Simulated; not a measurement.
# Ag: response to strain, part 2 of 2

Aim: deform Ag (equal xx and yy strain of -2 %) and compute stress, forces and field gradients with LAPW, PAW and all-electron datasets made for the crystal.

DFT PBE; a database cell (COD). «Crystal datasets» are all-electron PAW datasets made for this crystal. The steps go on from the part before.

**5. Datasets made for this crystal**

input.yaml

```yaml
crystal:
  lattice:
    - [2.8284749304, 0.0, 0.0]
    - [-1.4142374652, 2.4495311438, 0.0]
    - [0.0, 0.0, 10.0]
  atoms:
    - { symbol: Ag, position: [0.3333333333, 0.6666666667, 0.25] }
    - { symbol: Ag, position: [0.6666666667, 0.3333333333, 0.75] }
    - { symbol: Ag, position: [0.0, 0.0, 0.0] }
    - { symbol: Ag, position: [0.0, 0.0, 0.5] }
kpoints:
  mp_grid: { grid: [14, 14, 4] }
scf:
  occupations: { method: fermi_dirac, width: 0.08 }
hamiltonian:
  xc: pbe
  pseudopotentials: { kind: all_electron, datasets: crystal }
output:
  forces: true
  stress: true
  eigenvalues: true
  efg: { contact_densities: true }
```

Run with:

```
$ dft run input.yaml --threads 1 --pin off --max-ram 4096MiB --backend cpu --events-out ev --progress --plain --runs-dir out
```

What it wrote:

```text
hamiltonian.pseudopotentials.datasets: crystal makes datasets for this crystal and solves the spheres of its atoms anew in each pass: cutoff 260.0 eV, the density's 1040.0 eV; for an error of 0.50 meV an atom under PBE, 2.0 meV for the cell; an energy difference from a run of another recipe may be off by several times the error for the cell, under r2SCAN by more, where some 0.1 meV an atom stays at smaller errors; Ag in spheres of 1.376 Å, 11 of its electrons in bands, 8 on its site; only band paths and densities of states list, in semicore columns, the levels of the semicore shells that are solved separately: 4s of Ag, 4p of Ag
Ag: output.efg is read without spin–orbit coupling, which moves field gradients at and beside such atoms by some per cent and up to a factor of two; PAW files take it under magnetization.noncollinear and magnetization.spin_orbit
Engine: dft
Pseudopotentials: kind: all_electron
Pseudopotential: Ag, paw, valence charge 19, recommended cutoff 260 eV (normal), Koelling and Harmon's equation, gaussian nucleus
Functional definition: PBE
  parameter kappa = 0.804
  parameter beta = 0.06672455060314922
  exchange = pbe_x(kappa = kappa, mu = beta*pi^2/3)
  correlation = pbe_c(beta = beta)
Crystal: 4 atoms, lattice volume = 69.284 Å³
Basis set: ecut = 260 eV, 675 PW (Γ), exchange–correlation on 30×30×108 points (8 copies of the dense FFT grid, shifted against one another)
Bands: 27, of which v1, the nominal top of the filled ones, is band 22 counted from 1 (21 counted from 0)
Symmetry: 24 space group operations
Space group: P63/mmc (ITA 194), of the structure as read, at distance tolerance 4.1e-5 Å
k-points: 72 of 784
Non-local potential: Ag, projectors of the file, l = 0: 1, l = 1: 1, l = 2: 2
PAW form: soft (Blöchl's): semilocal exchange-correlation on the pseudo side does not see the compensation charge
PAW one-centre angular grid: Ag, 590 points (default); XC on its mesh's 1875 points in the sphere
Initial density: superposition of atomic densities (neutral atoms: chi_scale 0, normalization atom)
Initial wavefunctions: pseudopotential atomic-orbital guess
Functional: x = pbe(κ = 0.804, μ = 0.2195149727645171), c = pbe(β = 0.06672455060314922)
iter 1 solved again at ethr=9.32e-3 eV; its pass at ethr=1.00e-1 eV (dr2=4.10e0 eV) is discarded
SCF iter   1: F=—  HF=-578626.171366 eV  |F-HF|=—  |Δ(HF+E_count)|=         —  Δρ=7.49e-2  dr2=4.02e0  ethr=9.32e-3  ⟨swp⟩=2.4  Hψ=9581  notcnv=0
preconditioner: auto → none  [metal: Δε(μ)=0.105 eV  Ē_g=8.686 eV  σ=0.080 eV  W_gap=0.30  n_scr=8 (ndim 8)  ℏωp=29.6 eV  f_vac=0.000  D(μ)=1.51/eV (n_scr^D=6)  sad-step TF]
SCF iter   2: F=—  HF=-578625.347063 eV  |F-HF|=—  |Δ(HF+E_count)|=   8.24e-1  Δρ=3.09e-2  dr2=7.51e-1  ethr=9.15e-3  ⟨swp⟩=2.0  Hψ=3888  notcnv=0
iter 3 solved again at ethr=1.92e-5 eV; its pass at ethr=1.71e-3 eV (dr2=8.44e-3 eV) is discarded
SCF iter   3: F=—  HF=-578625.049377 eV  |F-HF|=—  |Δ(HF+E_count)|=   2.98e-1  Δρ=3.51e-3  dr2=8.02e-3  ethr=1.92e-5  ⟨swp⟩=3.0  Hψ=9016  notcnv=0  defer=2
SCF iter   4: F=—  HF=-578625.081852 eV  |F-HF|=—  |Δ(HF+E_count)|=   3.25e-2  Δρ=5.74e-3  dr2=1.98e-2  ethr=1.82e-5  ⟨swp⟩=3.5  Hψ=5391  notcnv=0
SCF iter   5: F=—  HF=-578625.084043 eV  |F-HF|=—  |Δ(HF+E_count)|=   2.19e-3  Δρ=1.54e-3  dr2=3.09e-3  ethr=1.82e-5  ⟨swp⟩=3.0  Hψ=5247  notcnv=0
SCF iter   6: F=—  HF=-578625.086902 eV  |F-HF|=—  |Δ(HF+E_count)|=   2.86e-3  Δρ=7.77e-4  dr2=7.73e-4  ethr=7.02e-6  ⟨swp⟩=3.0  Hψ=4836  notcnv=0
SCF iter   7: F=—  HF=-578625.086712 eV  |F-HF|=—  |Δ(HF+E_count)|=   1.90e-4  Δρ=9.64e-5  dr2=8.22e-6  ethr=1.76e-6  ⟨swp⟩=3.0  Hψ=3917  notcnv=0
SCF iter   8: F=—  HF=-578625.086712 eV  |F-HF|=—  |Δ(HF+E_count)|=   4.65e-7  Δρ=2.24e-5  dr2=1.09e-7  ethr=1.87e-8  ⟨swp⟩=3.0  Hψ=4643  notcnv=0
SCF iter   9: F=-578625.086712 eV  HF=-578625.086712 eV  |F-HF|=5.37e-8  |Δ(HF+E_count)|=   1.01e-7  Δρ=4.63e-6  dr2=6.20e-8  ethr=2.48e-10  ⟨swp⟩=3.0  Hψ=4410  notcnv=0
SCF 1 converged in 9 iterations: F = -578625.086727 eV  dr2 = 6.20e-8
  Residual-converged pass: ⟨swp⟩=3.0  Hψ=4215  notcnv=0  max |occ|·‖R‖ = 6.6e-6 eV (tolerance 6.7e-6 eV)  dr2=6.34e-8  dr2_onsite=7.41e-9  max |Δocc| = 4.2e-10
SCF converged after 9 iterations
Free energy (F): -578625.086727 eV
Harris-Foulkes:  -578625.086727 eV  (|F-HF|=5.37e-8)
Internal energy: -578625.059424 eV  (E = F + TS)
E sigma→0 (E₀):  -578625.073076 eV
Entropy (-TS):   -0.027302 eV (-6.826 meV/atom)
Past the cutoff: the bands carry plane waves up to 1.75 times it, of which those up to 1.5 times it add -0.000364 eV an atom, each by itself; the spheres take 0.000430 eV an atom off the energy for waves past 1.75 times it
By the cutoff:   a pressure is off by up to 0.009 GPa (1.2 times the spheres' own share and the shells' term, over an atom's volume, and 0.004 GPa: a bound that held against runs at twice the plane waves)
Past the cutoffs: a stress includes 0.0030 GPa for waves and charges beyond them, in addition to the slope of what the spheres take
In the spheres:  the bands' charges fall short by 5.1e-7 e at most (sound up to 1e-3), those of shells solved beside the bands by 2.8e-7 e (sound up to 5e-4)
Fermi energy:    18.439580 eV
--- Per-component energies (eV) ---
  The terms above E_closure are by the made datasets' own strengths, without shells solved beside the bands.
--- Forces (eV/Å), atoms counted from 1 ---
  atom   1  Ag     0.00000000    -0.00000000     0.00000000
  atom   2  Ag    -0.00000000     0.00000000     0.00000000
  atom   3  Ag     0.00000000     0.00000000     0.00000000
  atom   4  Ag     0.00000000     0.00000000     0.00000000
  max |Σ_I F_I| component: 1.16e-18 eV/Å
--- Stress (GPa, compression-positive) ---
        6.723196       0.000000       0.000000
        0.000000       6.723196       0.000000
        0.000000       0.000000      -1.581865
  P = ⅓ Tr σ = 3.9548 GPa (39.548 kbar)
  It holds what live shells' own plane waves past their cutoff add
--- PAW observables at the nuclei: V_zz in 10²¹ V/m², potentials from the cell's mean, atoms counted from 1 ---
  atom   1  Ag V_zz =    +0.919544   η = 0.0000   by run symmetry: allowed
            electrostatic potential = -7482.801763 V   contact ρ = 948417.385420 e/Å³
  atom   2  Ag V_zz =    +0.919544   η = 0.0000   by run symmetry: allowed
            electrostatic potential = -7482.801763 V   contact ρ = 948417.385420 e/Å³
  atom   3  Ag V_zz =    +0.771720   η = 0.0000   by run symmetry: allowed
            electrostatic potential = -7482.795697 V   contact ρ = 948417.505037 e/Å³
  atom   4  Ag V_zz =    +0.771720   η = 0.0000   by run symmetry: allowed
            electrostatic potential = -7482.795697 V   contact ρ = 948417.505037 e/Å³
--- Band table (eV; the first three rows and the last of 72) ---
  k-point 0: bands = ["10.7555", "11.9039", "11.9079", "12.0277", "13.3708", "13.7099", "13.7099", "13.7452", "13.7452", "13.7925", "13.7940", "13.8373", "13.8373", "13.8797", "13.8797", "14.6783", "14.6783", "14.9676", "14.9676", "15.0635", "15.0635", "15.3819", "15.3819", "17.5311", "20.9219"]
  k-point 1: bands = ["10.8588", "11.5574", "12.0395", "12.0514", "13.3623", "13.4412", "13.7210", "13.7210", "13.7509", "13.7509", "13.8299", "13.8299", "13.8651", "13.8651", "14.5605", "14.7072", "14.7072", "14.8844", "14.8844", "15.1534", "15.1534", "15.3514", "15.3514", "16.8455", "21.7954"]
  k-point 2: bands = ["11.1507", "11.1507", "12.0627", "12.0627", "13.3582", "13.3582", "13.7446", "13.7446", "13.7446", "13.7446", "13.8363", "13.8363", "13.8363", "13.8363", "14.7828", "14.7828", "14.7828", "14.7828", "15.2679", "15.2679", "15.2679", "15.2679", "15.6503", "15.6503", "23.5582"]
  k-point 71: bands = ["12.8116", "12.8116", "13.0812", "13.0812", "13.2124", "13.2124", "13.4160", "13.4160", "13.7844", "13.7844", "13.8305", "13.8305", "14.3009", "14.3009", "14.6439", "14.6439", "15.2206", "15.2206", "15.3654", "15.3654", "21.6679", "21.6679", "22.0515", "22.0515", "23.7288"]
```

It took 16 s on 1 thread of Intel Xeon Platinum 8488C (Sapphire Rapids), shared host; peak memory 0.68 GiB.

Read from it: pressure 3.95 GPa; no gap; Vzz Ag1 0.92 (η = 0.00), Ag3 0.77 (η = 0.00) (10²¹ V/m²).

**6. Stress and forces compared**

Stress (GPa, compression positive):

| method | xx | yy | zz | yz | xz | xy |
| --- | --- | --- | --- | --- | --- | --- |
| LAPW | 6.72 | 6.72 | -1.58 | 0.00 | 0.00 | 0.00 |
| PAW | 6.74 | 6.74 | -1.57 | 0.00 | 0.00 | 0.00 |
| crystal datasets | 6.72 | 6.72 | -1.58 | 0.00 | 0.00 | 0.00 |

```
          method  pressure (GPa)  Vzz Ag1 (10²¹ V/m²)  Vzz Ag3 (10²¹ V/m²)  SCF cycles, all passes
            LAPW            3.95                    –                    –                       9
             PAW            3.97                 0.93                 0.78                       6
crystal datasets            3.95                 0.92                 0.77                       9
```

**7. Summary of results**

The summary covers parts 1 to 2.

```
                                 quantity                                           value
                                 pressure  LAPW 3.95, PAW 3.97, crystal datasets 3.95 GPa
largest shear or deviatoric stress (LAPW)                                        5.53 GPa
```

The largest part of the stress beyond the pressure is 5.53 GPa in size, in the zz component; the atoms are carried along and not relaxed. No run of the undeformed cell stands beside it, so the pressure holds what the given cell had before the change. PAW: stress within 0.02 GPa of LAPW. Crystal datasets: stress within 0.01 GPa of LAPW.
